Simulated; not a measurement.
**Ba2HN: stress in a strained cell**

Aim: deform Ba2HN (zz strain of +1 %) and compute stress, forces and field gradients with LAPW, PAW and all-electron datasets made for the crystal.

Program: an electronic-structure code. Level of theory: DFT PBEsol, scalar-relativistic. These are calculated values, not measurements.

**1. The system as given**

It takes space group R-3m (No. 166, trigonal). Conventional cell: a = 4.026 Å, b = 4.026 Å, c = 20.493 Å, α = 90.00°, β = 90.00°, γ = 120.00°. Ba (site symmetry 3m) is surrounded by 3 N at 2.77 Å and 3 H at 3.01 Å. Around H (site symmetry -3m) lie 6 Ba at 3.01 Å. N (site symmetry -3m) is surrounded by 6 Ba at 2.77 Å.

As a file:

```
CELL_PARAMETERS angstrom
2.01300 1.16221 6.83100
-2.01300 1.16221 6.83100
0.00000 -2.32441 6.83100
ATOMIC_POSITIONS crystal
Ba 0.24004 0.24004 0.24004
Ba 0.75996 0.75996 0.75996
H 0.00000 0.00000 0.00000
N 0.50000 0.50000 0.50000
```

Atoms are numbered in the order of the input: Ba1, Ba2, H3, N4.

**2. After the deformation**

Space group R-3m before, R-3m after.

**3. All-electron LAPW**

Input file input.yaml:

```yaml
crystal:
  lattice:
    - [2.0130003733, 1.1622063074, 6.89931]
    - [-2.0130003733, 1.1622063074, 6.89931]
    - [0.0, -2.3244126148, 6.89931]
  atoms:
    - { symbol: Ba, position: [0.24004, 0.24004, 0.24004] }
    - { symbol: Ba, position: [0.75996, 0.75996, 0.75996] }
    - { symbol: H, position: [0.0, 0.0, 0.0] }
    - { symbol: "N", position: [0.5, 0.5, 0.5] }
kpoints:
  mp_grid: { grid: [9, 9, 9] }
  band_path:
    path:
      - [0.0, 0.0, 0.0]
      - [0.5, 0.5, 0.5]
      - [0.8144158274, 0.1855841726, 0.5]
      - [0.5, -0.1855841726, 0.1855841726]
      - [0.5, 0.0, 0.0]
      - [0.0, 0.0, 0.0]
      - [0.3427920863, -0.3427920863, 0.0]
      - [0.6572079137, 0.0, 0.3427920863]
      - [0.5, 0.0, 0.5]
    npoints: 5
scf:
  occupations: { method: fermi_dirac, width: 0.01 }
hamiltonian:
  xc: pbesol
  pseudopotentials: { kind: all_electron, lapw: { basis_error: 0.001 } }
output:
  forces: true
  stress: true
  eigenvalues: true
```

On the command line:

```bash
$ dft run input.yaml --threads 1 --pin off --max-ram 4096MiB --backend cpu --events-out ev --progress --plain --runs-dir out
```

Output:

```text
LAPW: plane waves up to 6.973 Å⁻¹, error target 1.0e-3 eV per atom; small_component_spin mean_spin; H in spheres of 1.483 Å, 1 of its electrons in bands, Dirac shells []; N in spheres of 1.293 Å, 5 of its electrons in bands, Dirac shells []; Ba in spheres of 1.483 Å, 28 of its electrons in bands, Dirac shells []
Engine: dft
Pseudopotentials: kind: all_electron
Pseudopotential: Ba, LAPW, valence charge 28, Koelling and Harmon's equation, gaussian nucleus
Pseudopotential: H, LAPW, valence charge 1, Koelling and Harmon's equation, gaussian nucleus
Pseudopotential: N, LAPW, valence charge 5, Koelling and Harmon's equation, gaussian nucleus
Functional definition: PBEsol
  exchange = pbesol_x
  correlation = pbesol_c
Crystal: 4 atoms, lattice volume = 96.847 Å³
Basis set: ecut = 185.24792290606365 eV, 561 PW (Γ), FFT grids on a1−a3, a2−a3, a3, exchange–correlation at level 2
Bands: 38, of which v1, the nominal top of the filled ones, is band 31 counted from 1 (30 counted from 0)
Symmetry: 12 space group operations
Space group: R-3m (ITA 166), of the structure as read, at distance tolerance 4.6e-5 Å
k-points: 85 of 729
Non-local potential: Ba, projectors of the file, none
Non-local potential: H, projectors of the file, none
Non-local potential: N, projectors of the file, none
Initial density: superposition of atomic densities (chi_scale 0.1, normalization cell, long waves kept (reshape's long-wave potential 0.18 eV rms))
Initial wavefunctions: plane waves of lowest kinetic energy (no species holds an atomic orbital)
Functional: x = pbesol(κ = 0.804, μ = 0.12345679012345678), c = pbesol(β = 0.046)
iter 1 solved again at ethr=1.83e-2 eV; its pass at ethr=1.00e-1 eV (dr2=1.13e1 eV) is discarded
SCF iter   1: F=—  HF=-444078.166429 eV  |F-HF|=—  |Δ(HF+E_count)|=         —  Δρ=6.29e-2  dr2=1.13e1  ethr=1.83e-2  ⟨swp⟩=2.0  Hψ=21856  notcnv=0
preconditioner: auto → Resta (q_TF=auto, 2.533 Å⁻¹)  ε∞=2.9  [insulator: Δε(μ)=2.953 eV  Ē_g=12.890 eV  σ=0.010 eV  W_gap=1.00  n_scr=28 (ndim 8)  ℏωp=17.7 eV  f_vac=0.000  D(μ)=0.00/eV (n_scr^D=0)  ε∞_Penn≈2.9]
SCF iter   2: F=—  HF=-444075.897891 eV  |F-HF|=—  |Δ(HF+E_count)|=    2.27e0  Δρ=4.10e-2  dr2=3.56e0  ethr=1.83e-2  ⟨swp⟩=3.1  Hψ=10710  notcnv=0
preconditioner: auto → Kerker (q_TF=auto, 2.533 Å⁻¹)  [metal: Δε(μ)=0.004 eV  Ē_g=11.565 eV  σ=0.010 eV  W_gap=0.09  n_scr=28 (ndim 8)  ℏωp=17.7 eV  f_vac=0.000  D(μ)=3.89/eV (n_scr^D=28)]
SCF iter   3: F=—  HF=-444073.806025 eV  |F-HF|=—  |Δ(HF+E_count)|=    2.09e0  Δρ=2.57e-2  dr2=2.30e0  ethr=5.74e-3  ⟨swp⟩=3.0  Hψ=11309  notcnv=0
SCF iter   4: F=—  HF=-444073.350999 eV  |F-HF|=—  |Δ(HF+E_count)|=   4.55e-1  Δρ=9.50e-3  dr2=4.05e-1  ethr=3.71e-3  ⟨swp⟩=2.5  Hψ=10752  notcnv=0
SCF iter   5: F=—  HF=-444073.314454 eV  |F-HF|=—  |Δ(HF+E_count)|=         —  Δρ=4.74e-3  dr2=1.23e-1  ethr=6.52e-4  ⟨swp⟩=2.9  Hψ=11153  notcnv=0
the basis was enlarged: its passes take 5.8 MiB over the memory plan, 1 of 1 planned eigensolver slots
iter 6 solved again at ethr=1.61e-5 eV; its pass at ethr=1.98e-4 eV (dr2=9.96e-3 eV) is discarded
SCF iter   6: F=—  HF=-444073.299041 eV  |F-HF|=—  |Δ(HF+E_count)|=   1.54e-2  Δρ=1.85e-3  dr2=9.95e-3  ethr=1.61e-5  ⟨swp⟩=2.0  Hψ=18391  notcnv=0
SCF iter   7: F=—  HF=-444073.299696 eV  |F-HF|=—  |Δ(HF+E_count)|=   6.55e-4  Δρ=8.29e-4  dr2=6.14e-3  ethr=1.60e-5  ⟨swp⟩=2.0  Hψ=10965  notcnv=0
SCF iter   8: F=—  HF=-444073.299658 eV  |F-HF|=—  |Δ(HF+E_count)|=   3.74e-5  Δρ=1.19e-3  dr2=5.38e-3  ethr=9.91e-6  ⟨swp⟩=2.1  Hψ=10975  notcnv=0
SCF iter   9: F=—  HF=-444073.298572 eV  |F-HF|=—  |Δ(HF+E_count)|=   1.09e-3  Δρ=4.84e-4  dr2=6.94e-4  ethr=8.68e-6  ⟨swp⟩=2.8  Hψ=10894  notcnv=0
SCF iter  10: F=—  HF=-444073.298432 eV  |F-HF|=—  |Δ(HF+E_count)|=   1.40e-4  Δρ=5.96e-5  dr2=6.03e-6  ethr=1.12e-6  ⟨swp⟩=2.8  Hψ=10667  notcnv=0
SCF iter  11: F=—  HF=-444073.298443 eV  |F-HF|=—  |Δ(HF+E_count)|=   1.09e-5  Δρ=3.05e-5  dr2=1.93e-6  ethr=9.72e-9  ⟨swp⟩=3.0  Hψ=10607  notcnv=0
SCF iter  12: F=—  HF=-444073.298445 eV  |F-HF|=—  |Δ(HF+E_count)|=   1.72e-6  Δρ=3.66e-5  dr2=4.00e-6  ethr=3.12e-9  ⟨swp⟩=3.0  Hψ=10794  notcnv=0  recentre
SCF iter  13: F=—  HF=-444073.298443 eV  |F-HF|=—  |Δ(HF+E_count)|=   1.47e-6  Δρ=8.89e-6  dr2=1.09e-7  ethr=3.12e-9  ⟨swp⟩=3.0  Hψ=10625  notcnv=0
SCF iter  14: F=-444073.298443 eV  HF=-444073.298443 eV  |F-HF|=2.27e-9  |Δ(HF+E_count)|=   4.83e-9  Δρ=4.18e-6  dr2=3.13e-8  ethr=1.76e-10  ⟨swp⟩=3.0  Hψ=10681  notcnv=0
SCF 1 converged in 14 iterations: F = -444073.298443 eV  dr2 = 3.13e-8
NSCF: frozen V_eff on 41 k-points
SCF converged after 14 iterations
Free energy (F): -444073.298443 eV
Harris-Foulkes:  -444073.298443 eV  (|F-HF|=2.27e-9)
Internal energy: -444073.298443 eV  (E = F + TS)
E sigma→0 (E₀):  -444073.298443 eV
Fermi energy:    10.461754 eV
--- Per-component energies (eV) ---
  E_band       = -4340.785666
  E_kinetic    = 473024.498470
  E_xc         = -10803.027884
  E_electrostatic = -906294.769029  (all electrons and nuclei)
  E_smearing   = -0.000000  (= −TS)
  E_closure    = 0.000000  (closes the sum)
  E_atoms      = -444054.751380  (free atoms, spherical and without spin; not in F)
  Σ components = -444073.298443   (vs F -444073.298443, Δ=0.00e0)
  Basis errors (estimates in eV, not in F): energy 3.4e-4 per atom: plane waves 3.0e-4 (1.6e-4 summed), levels above the bands 3.9e-205, relativity 1.7e-8, radial functions 4.1e-5, core shells 3.7e-7; eigenvalues (radial functions only) 1.5e-5; not estimated: angular momenta, meshes, grids; target (lapw.basis_error) 1.0e-3; muffin-tin radii H 1.483 Å, N 1.293 Å, Ba 1.483 Å
--- Forces (eV/Å), atoms counted from 1 ---
  atom   1  Ba     0.00000000    -0.00000000    -0.31222217
  atom   2  Ba     0.00000000     0.00000000     0.31222217
  atom   3  H      0.00000000     0.00000000    -0.00000000
  atom   4  N     -0.00000000     0.00000000     0.00000000
  max |Σ_I F_I| component: 1.31e-31 eV/Å
--- Stress (GPa, compression-positive) ---
       -2.267423       0.000000       0.000000
        0.000000      -2.267423      -0.000000
        0.000000      -0.000000      -2.375903
  P = ⅓ Tr σ = -2.3036 GPa (-23.036 kbar)
--- Band table (eV; the first three rows and the last of 85) ---
  k-point 0: bands = ["-226.3431", "-226.3431", "-163.5628", "-163.5628", "-163.5582", "-163.5582", "-163.5582", "-163.5582", "-72.4953", "-72.4953", "-72.4920", "-72.4920", "-72.4920", "-72.4920", "-72.4815", "-72.4815", "-72.4815", "-72.4815", "-16.9749", "-16.8112", "-3.4351", "-1.7494", "-1.7494", "-1.6794", "-1.6314", "-1.6314", "0.0293", "7.0299", "8.4062", "9.3013", "9.3013", "12.9978", "13.0823", "13.4989", "13.4989", "14.4393", "14.9276", "14.9276"]
  k-point 1: bands = ["-226.3431", "-226.3431", "-163.5628", "-163.5628", "-163.5582", "-163.5582", "-163.5582", "-163.5582", "-72.4953", "-72.4953", "-72.4920", "-72.4920", "-72.4920", "-72.4920", "-72.4815", "-72.4815", "-72.4815", "-72.4815", "-16.9576", "-16.8032", "-3.3934", "-1.9138", "-1.8114", "-1.7886", "-1.6761", "-1.6487", "0.1271", "7.0192", "8.6094", "9.3568", "9.4391", "12.6099", "13.1363", "13.3321", "13.6310", "13.9697", "14.5867", "14.9292"]
  k-point 2: bands = ["-226.3431", "-226.3431", "-163.5628", "-163.5628", "-163.5582", "-163.5582", "-163.5582", "-163.5582", "-72.4953", "-72.4953", "-72.4920", "-72.4920", "-72.4920", "-72.4920", "-72.4815", "-72.4815", "-72.4815", "-72.4815", "-16.9120", "-16.7844", "-3.3176", "-2.2745", "-2.0990", "-1.8799", "-1.7168", "-1.6979", "0.2275", "7.1392", "8.9985", "9.4745", "9.5341", "12.0982", "12.6190", "13.2453", "13.9561", "14.1425", "14.4828", "15.3449"]
  k-point 84: bands = ["-226.3431", "-226.3431", "-163.5628", "-163.5628", "-163.5582", "-163.5582", "-163.5582", "-163.5582", "-72.4953", "-72.4953", "-72.4920", "-72.4920", "-72.4920", "-72.4920", "-72.4815", "-72.4815", "-72.4815", "-72.4815", "-16.9376", "-16.8243", "-3.2475", "-2.0807", "-1.8362", "-1.7830", "-1.7423", "-1.6547", "0.2293", "7.0550", "9.0475", "9.2630", "9.3709", "11.8182", "12.4561", "13.6609", "13.8440", "14.4549", "14.5721", "14.9214"]
```

Wall time 93 s (1 thread of Arm Neoverse V1, shared host); peak memory 0.63 GiB.

In short: pressure -2.30 GPa; gap 1.02 eV, indirect from T–H2 to F; largest force 0.312 eV/Å.

**4. PAW with frozen cores**

Input file input.yaml:

```yaml
crystal:
  lattice:
    - [2.0130003733, 1.1622063074, 6.89931]
    - [-2.0130003733, 1.1622063074, 6.89931]
    - [0.0, -2.3244126148, 6.89931]
  atoms:
    - { symbol: Ba, position: [0.24004, 0.24004, 0.24004] }
    - { symbol: Ba, position: [0.75996, 0.75996, 0.75996] }
    - { symbol: H, position: [0.0, 0.0, 0.0] }
    - { symbol: "N", position: [0.5, 0.5, 0.5] }
kpoints:
  mp_grid: { grid: [9, 9, 9] }
scf:
  occupations: { method: fermi_dirac, width: 0.01 }
hamiltonian:
  xc: pbesol
  pseudopotentials: { kind: paw }
output:
  forces: true
  stress: true
  eigenvalues: true
  efg: { contact_densities: true }
```

On the command line:

```bash
$ dft run input.yaml --threads 1 --pin off --max-ram 4096MiB --backend cpu --events-out ev --progress --plain --runs-dir out
```

Output:

```text
basis.fft_grid_basis auto: the FFT boxes are laid along the combinations [[1, 0, -1], [0, 1, -1], [0, 0, 1]] of the cell's own vectors, 4.026, 4.026 and 7.280 Å long. The dense box has 27×27×50 points. Along the cell's own vectors, as sized, it would have 50×50×50, 3.43 times as many. Of the 12 symmetry operations that the crystal satisfies within crystal.symmetry.tolerance (time reversal apart; of a slab, those that keep its plane) the dense box along the cell's own vectors carries 12, and the one as laid loses 8 of those. basis.fft_grid_basis: typed keeps the cell's own vectors: state it where this run's energies or levels are differenced outside the engine with another run's, or held beside a run that keeps those vectors.
Ba: output.efg is read without spin–orbit coupling, which moves field gradients at and beside such atoms by some per cent and up to a factor of two; PAW files take it under magnetization.noncollinear and magnetization.spin_orbit
[... 1 set-up line as earlier in the session ...]
Pseudopotentials: kind: paw
Pseudopotential: Ba, paw, valence charge 10, recommended cutoff 420 eV (normal)
Pseudopotential: H, paw, valence charge 1, recommended cutoff 420 eV (normal)
Pseudopotential: N, paw, valence charge 5, recommended cutoff 420 eV (normal)
[... 3 set-up lines as earlier in the session ...]
Crystal: 4 atoms, lattice volume = 96.847 Å³
Basis set: ecut = 420 eV, 1919 PW (Γ), FFT grids on a1−a3, a2−a3, a3, exchange–correlation on 54×54×100 points (8 copies of the dense FFT grid, shifted against one another)
Bands: 17, of which v1, the nominal top of the filled ones, is band 13 counted from 1 (12 counted from 0)
[... 2 set-up lines as earlier in the session ...]
k-points: 85 of 729
Non-local potential: Ba, projectors of the file, l = 0: 3, l = 1: 2, l = 2: 2, l = 3: 2
Non-local potential: H, projectors of the file, l = 0: 2, l = 1: 1
Non-local potential: N, projectors of the file, l = 0: 2, l = 1: 2, l = 2: 1
PAW form: soft (Blöchl's): semilocal exchange-correlation on the pseudo side does not see the compensation charge
PAW frozen core: Ba, regenerated for the run's functional, and the local potential with it (the file was generated under x = pbe(κ = 0.804, μ = 0.2195149727645171), c = pbe(β = 0.06672455060314922))
PAW frozen core: N, regenerated for the run's functional, and the local potential with it (the file was generated under x = pbe(κ = 0.804, μ = 0.2195149727645171), c = pbe(β = 0.06672455060314922))
PAW one-centre angular grid: Ba, 194 points (default); XC on 64 Gauss nodes
PAW one-centre angular grid: H, 110 points (default); XC on 64 Gauss nodes
PAW one-centre angular grid: N, 110 points (default); XC on 64 Gauss nodes
Initial density: superposition of atomic densities (neutral atoms: chi_scale 0, normalization atom), corrected by the library's trained network
Initial wavefunctions: pseudopotential atomic-orbital guess
[... 1 set-up line as earlier in the session ...]
SCF iter   1: F=—  HF=-12121.635076 eV  |F-HF|=—  |Δ(HF+E_count)|=         —  Δρ=9.06e-3  dr2=1.05e-1  ethr=1.77e-3  ⟨swp⟩=7.6  Hψ=9061  notcnv=0
preconditioner: auto → Resta (q_TF=auto, 2.191 Å⁻¹)  ε∞=3.7  [insulator: Δε(μ)=0.948 eV  Ē_g=10.758 eV  σ=0.010 eV  W_gap=1.00  n_scr=22 (ndim 8)  ℏωp=17.7 eV  f_vac=0.000  D(μ)=0.00/eV (n_scr^D=0)  ε∞_Penn≈3.7]
SCF iter   2: F=—  HF=-12121.625047 eV  |F-HF|=—  |Δ(HF+E_count)|=   1.00e-2  Δρ=6.01e-3  dr2=4.64e-2  ethr=4.05e-4  ⟨swp⟩=2.6  Hψ=2939  notcnv=0
SCF iter   3: F=—  HF=-12121.617826 eV  |F-HF|=—  |Δ(HF+E_count)|=   7.22e-3  Δρ=1.41e-3  dr2=1.90e-3  ethr=1.78e-4  ⟨swp⟩=2.2  Hψ=2148  notcnv=0
SCF iter   4: F=—  HF=-12121.617848 eV  |F-HF|=—  |Δ(HF+E_count)|=   2.26e-5  Δρ=2.70e-4  dr2=7.40e-5  ethr=7.32e-6  ⟨swp⟩=2.0  Hψ=2127  notcnv=0
SCF iter   5: F=—  HF=-12121.617887 eV  |F-HF|=—  |Δ(HF+E_count)|=   3.82e-5  Δρ=9.31e-5  dr2=8.31e-6  ethr=2.84e-7  ⟨swp⟩=3.0  Hψ=2430  notcnv=0
SCF iter   6: F=—  HF=-12121.617894 eV  |F-HF|=—  |Δ(HF+E_count)|=   6.82e-6  Δρ=1.34e-5  dr2=3.54e-7  ethr=3.20e-8  ⟨swp⟩=2.8  Hψ=2591  notcnv=0
SCF iter   7: F=-12121.617894 eV  HF=-12121.617894 eV  |F-HF|=8.90e-9  |Δ(HF+E_count)|=   2.08e-7  Δρ=3.28e-6  dr2=2.15e-8  ethr=3.85e-10  ⟨swp⟩=5.5  Hψ=6853  notcnv=0
SCF 1 converged in 7 iterations: F = -12121.617894 eV  dr2 = 2.15e-8
SCF converged after 7 iterations
Free energy (F): -12121.617894 eV
Harris-Foulkes:  -12121.617894 eV  (|F-HF|=8.90e-9)
Internal energy: -12121.617894 eV  (E = F + TS)
E sigma→0 (E₀):  -12121.617894 eV
Fermi energy:    8.055188 eV
--- Per-component energies (eV) ---
  E_band       = -85.495550
  E_kinetic    = 477.235688
  E_local      = -911.111941  (includes V_loc(G=0)·N_el)
  E_nonlocal   = 164.063608
  E_hartree    = 317.918586
  E_xc         = -402.218250
  E_vxc        = -358.944588  (∫ρ·V_xc dr)
  E_paw        = -10403.044316  (= ΣΔE_a)
  E_vpaw       = -92.576535  (= ΣTr[D̂ρ^β])
  E_aug_tail   = -0.000966  (compensation charges beyond the density's cutoff)
  E_ewald      = -1364.791267
  E_core_change = 0.330965  (= ΣΔE_core)
  E_smearing   = -0.000000  (= −TS)
  E_closure    = 0.000000  (closes the sum)
  Σ components = -12121.617894   (vs F -12121.617894, Δ=0.00e0)
--- Forces (eV/Å), atoms counted from 1 ---
  atom   1  Ba     0.00000000    -0.00000000    -0.31353274
  atom   2  Ba     0.00000000     0.00000000     0.31353274
  atom   3  H     -0.00000000     0.00000000     0.00000000
  atom   4  N     -0.00000000     0.00000000    -0.00000000
  max |Σ_I F_I| component: 1.11e-16 eV/Å
--- Stress (GPa, compression-positive) ---
       -2.273809       0.000000       0.000000
        0.000000      -2.273809      -0.000000
        0.000000      -0.000000      -2.383844
  P = ⅓ Tr σ = -2.3105 GPa (-23.105 kbar)
--- PAW observables at the nuclei: V_zz in 10²¹ V/m², potentials from the cell's mean, atoms counted from 1 ---
  atom   1  Ba V_zz =    +2.607888   η = 0.0000   by run symmetry: allowed
            electrostatic potential = -9623.309744 V   contact ρ = 2062654.610475 e/Å³
  atom   2  Ba V_zz =    +2.607888   η = 0.0000   by run symmetry: allowed
            electrostatic potential = -9623.309744 V   contact ρ = 2062654.610475 e/Å³
  atom   3  H  V_zz =    +0.029952   η = 0.0000   by run symmetry: allowed
            electrostatic potential = -44.698140 V   contact ρ = 2.483111 e/Å³
  atom   4  N  V_zz =    +0.352357   η = 0.0000   by run symmetry: allowed
            electrostatic potential = -517.064460 V   contact ρ = 1407.343372 e/Å³
--- Band table (eV; the first three rows and the last of 85) ---
  k-point 0: bands = ["-19.3811", "-19.2173", "-5.8421", "-4.1553", "-4.1553", "-4.0857", "-4.0375", "-4.0375", "-2.3779", "4.6220", "5.9997", "6.8949", "6.8949", "10.5905", "10.6752", "11.0926", "11.0926"]
  k-point 1: bands = ["-19.3638", "-19.2094", "-5.8004", "-4.3199", "-4.2176", "-4.1946", "-4.0824", "-4.0548", "-2.2802", "4.6114", "6.2030", "6.9504", "7.0328", "10.2031", "10.7293", "10.9251", "11.2247"]
  k-point 2: bands = ["-19.3182", "-19.1905", "-5.7246", "-4.6806", "-4.5052", "-4.2860", "-4.1231", "-4.1040", "-2.1798", "4.7316", "6.5922", "7.0681", "7.1279", "9.6916", "10.2118", "10.8381", "11.5495"]
  k-point 84: bands = ["-19.3438", "-19.2305", "-5.6545", "-4.4870", "-4.2424", "-4.1890", "-4.1484", "-4.0608", "-2.1779", "4.6473", "6.6412", "6.8566", "6.9646", "9.4106", "10.0495", "11.2541", "11.4377"]
```

It took 12 s on 1 thread of Arm Neoverse V1, shared host; peak memory 0.47 GiB.

This run gives: pressure -2.31 GPa; gap on the k mesh 1.10 eV (an odd mesh misses the zone boundary); largest force 0.314 eV/Å; Vzz Ba1 2.61 (η = 0.00), H3 0.03 (η = 0.00), N4 0.35 (η = 0.00) (10²¹ V/m²).

(Continued in part 2 of 2.)
